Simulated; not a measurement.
**KTeO3 (Pm-3m): test of the smearing width, by script**

Wanted for KTeO3 (Pm-3m): a test of the smearing width.

All numbers are computed with an electronic-structure code through its Python package. Level of theory: DFT r2SCAN, plane waves, PAW.

### 1 The system

It takes space group Pm-3m (No. 221, cubic). The conventional cell has a = 4.114 Å, b = 4.114 Å, c = 4.114 Å, α = 90.00°, β = 90.00°, γ = 90.00°. Around K (site symmetry m-3m) lie 12 O at 2.91 Å. Around Te (site symmetry m-3m) lie 6 O at 2.06 Å. O (site symmetry 4/mmm) is surrounded by 2 Te at 2.06 Å and 4 K at 2.91 Å and 8 O at 2.91 Å.

No structure file is read: the coordinates are typed or built in the script.

### 2 The script

Input file smear.py:

```python
import csv

import dft


def main() -> None:
    cell = (
        dft.Lattice.cubic(4.11439)
        .space_group(221)
        .atom('K', (0.0, 0.0, 0.0))
        .atom('Te', (0.5, 0.5, 0.5))
        .atom('O', (0.5, 0.5, 0.0))
    )

    calc = cell.calculation()
    calc = calc.functional('r2SCAN').kpoints(3, center='gamma')
    calc = calc.mixing('anderson', ndim=8, beta=0.4).scf(tolerance=1e-07)
    calc = calc.forces()
    calc = calc.stress()

    rows = []
    for value in [0.5, 0.3, 0.2, 0.1]:
        data = calc.occupations('cold', width=value).run(threads=1).report
        rows.append((value, data['free_energy_ev'] / len(data['lattice']['sites']), data['n_iterations'], sum(data['stress_gpa'][i][i] for i in range(3)) / 3, max(abs(f) for row in data['forces_ev_ang'] for f in row), data['n_kpoints']))

    with open('smear.csv', 'w', newline='') as handle:
        writer = csv.writer(handle)
        writer.writerow(['width (eV)', 'F/atom (eV)', 'iterations', 'P (GPa)', 'max force (eV/A)', 'k-points'])
        writer.writerows([round(v, 5) if isinstance(v, float) else v for v in row] for row in rows)

    for row in rows[:-1]:
        shift = 1000 * (row[1] - rows[-1][1])
        print(f'{row[0]}: {shift:+.2f} meV/atom' + ('  (within 1 meV)' if abs(shift) < 1 else ''))


if __name__ == '__main__':
    main()
```

### 3 The calls as engine input

The engine receives this input (first run):

```yaml
crystal:
  lattice:
    bravais: cubic
    a: 4.11439
  space_group: 221
  atoms:
    - { symbol: K, position: [0.0, 0.0, 0.0] }
    - { symbol: Te, position: [0.5, 0.5, 0.5] }
    - { symbol: O, position: [0.5, 0.5, 0.0] }
kpoints:
  mp_grid:
    grid: [3, 3, 3]
    shift: [0.0, 0.0, 0.0]
hamiltonian:
  xc: r2scan
scf:
  convergence:
    dr2_threshold: 1.0e-07
  mixing:
    algorithm: anderson
    beta: 0.4
    ndim: 8
  occupations:
    method: cold
    width: 0.5
output:
  forces: true
  stress: true
```

### 4 Launch

Run with:

```console
$ python smear.py
```

What it wrote:

```text
DeckWarning: basis.ecutwfc = 500 eV, auto-derived from the records' recommended cutoffs: set by K (their level for a meta-GGA)
DeckWarning: output.stress: scf.convergence.dr2_threshold = 1e-7 eV (the SCF's general default) is looser than the 5e-10 eV advised for a printed stress (1e-10 eV for each atom of the cell: 5). What an SCF threshold leaves in a stress goes as its square root, [...]
0.5: -12.12 meV/atom
0.3: -5.64 meV/atom
0.2: -2.79 meV/atom
```

(Warnings from the package without file and line, shortened.)

Run time: 13 s. Hardware: 1 thread, shared host.

It wrote smear.csv:

```csv
width (eV),F/atom (eV),iterations,P (GPa),max force (eV/A),k-points
0.5,-2048.32347,8,-3.36227,0.0,4
0.3,-2048.31699,9,-3.42155,0.0,4
0.2,-2048.31415,9,-3.43248,0.0,4
0.1,-2048.31135,10,-3.43218,0.0,4
```

### 5 Inputs of later runs

The engine's inputs for the other runs:

Run 2, against run 1:

```diff
@@ -25 +25 @@
-    width: 0.5
+    width: 0.3
```

Run 3, against run 1:

```diff
@@ -25 +25 @@
-    width: 0.5
+    width: 0.2
```

Run 4, against run 1:

```diff
@@ -25 +25 @@
-    width: 0.5
+    width: 0.1
```

Lines on the test bed's own set-up are left out of the output.

### 6 What each run gave

The 4 runs, in the order started:

```tsv
run	width (eV)	energy from run 4 (meV/atom)	the same at zero width (meV/atom)	pressure (GPa)	SCF cycles	CPU time (s)
1	0.5	-12.12	-7.31	-3.36	8	2.7
2	0.3	-5.64	-3.63	-3.42	9	2.6
3	0.2	-2.79	-1.86	-3.43	9	2.7
4	0.1	0.00	0.00	-3.43	10	2.9
```

Energies are free energies F = E - TS of the smeared occupations. 

### 7 What came out

| quantity | value |
| --- | --- |
| runs compared | 4 |
| last run but one, from the last | -2.79 meV/atom |
| within 5 meV/atom of the last run from | 0.2 |

What this shows: Going from 0.1 to 0.5 eV changes F by -12.1 meV an atom. This scheme is built to cancel the term in the square of the width, but that needs a smooth density of states and a fine mesh, and here a sizeable shift remains. The pressure moves from -3.43 to -3.36 GPa. Reading the output:
- The cell holds an odd number of electrons and is run without spin, so a magnetic state may lie lower.
- For a metal this mesh is coarse.
- The free energy holds a sizeable smearing term, which stands for no physical temperature.
- Forces vanish by symmetry here and test nothing.
- The narrowest width needs the finest mesh, so the last row is no converged reference.
- Pressure is positive in compression.
- This cell is a computed structure, which may not be the phase found in nature.
